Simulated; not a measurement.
Crystal: BIr.

```
CELL_PARAMETERS angstrom
3.04211 0.00000 0.00000
-1.52105 2.63454 0.00000
0.00000 0.00000 2.70297
ATOMIC_POSITIONS crystal
Ir 0.66667 0.33333 0.00000
B 0.00000 0.00000 0.50000
```

The cell comes from a database or a generator and needn't be the stable form of this composition.

- Program: an electronic-structure code
- Task: relaxation of cell and atoms
- Functional: PBEsol
- Dispersion: D4
- Potentials or basis: built-in PAW
- Cutoff: 420 eV (not typed: the program's choice for these potentials)
- k mesh: 10 × 10 × 10
- Occupations: fermi-dirac, width 0.05 eV
- Spin: no spin polarisation

At the start: volume 10.83 Å³/atom.

**Question.** Where does the relaxation end?

**Answer.** It ends after 5 steps and the volume is 10.49 Å³/atom (-3.2 %); space group P-6m2 (No. 187, to 0.05 Å).

Step by step:
```
step  energy change (eV)  largest force (eV/Å)  volume (Å³)
   1              0.0000                0.0000        21.66
   2             -0.0187                0.0000        20.71
   3             -0.0229                0.0000        20.99
   4             -0.0230                0.0000        20.98
   5             -0.0224                0.0000        20.98
```

Final structure:
```
CELL_PARAMETERS angstrom
2.99966 0.00000 0.00000
-1.49983 2.59778 0.00000
0.00000 0.00000 2.69197
ATOMIC_POSITIONS crystal
Ir 0.66667 0.33333 0.00000
B 0.00000 0.00000 0.50000
```

Caveat: the plane-wave basis is chosen anew once the cell has moved, so the energies of steps on either side of that aren't comparable; pairwise dispersion overbinds metals, which lowers pressure and volume; the PAW data sets come from PBE, with cores solved anew for the run's functional, which leaves a small shift of forces and pressure.

Cost: the PBEsol+D4 cell relaxation behind this (2 atoms in its input) took 22 s (wall time) on 2 threads of AMD EPYC (Zen 3), with a peak memory of 0.35 GiB. Launch command: `dft run input.yaml --threads 2 --pin off --max-ram 5632MiB --backend cpu --events-out ev --progress --plain --runs-dir out`. The host was shared, and the program was a development build.
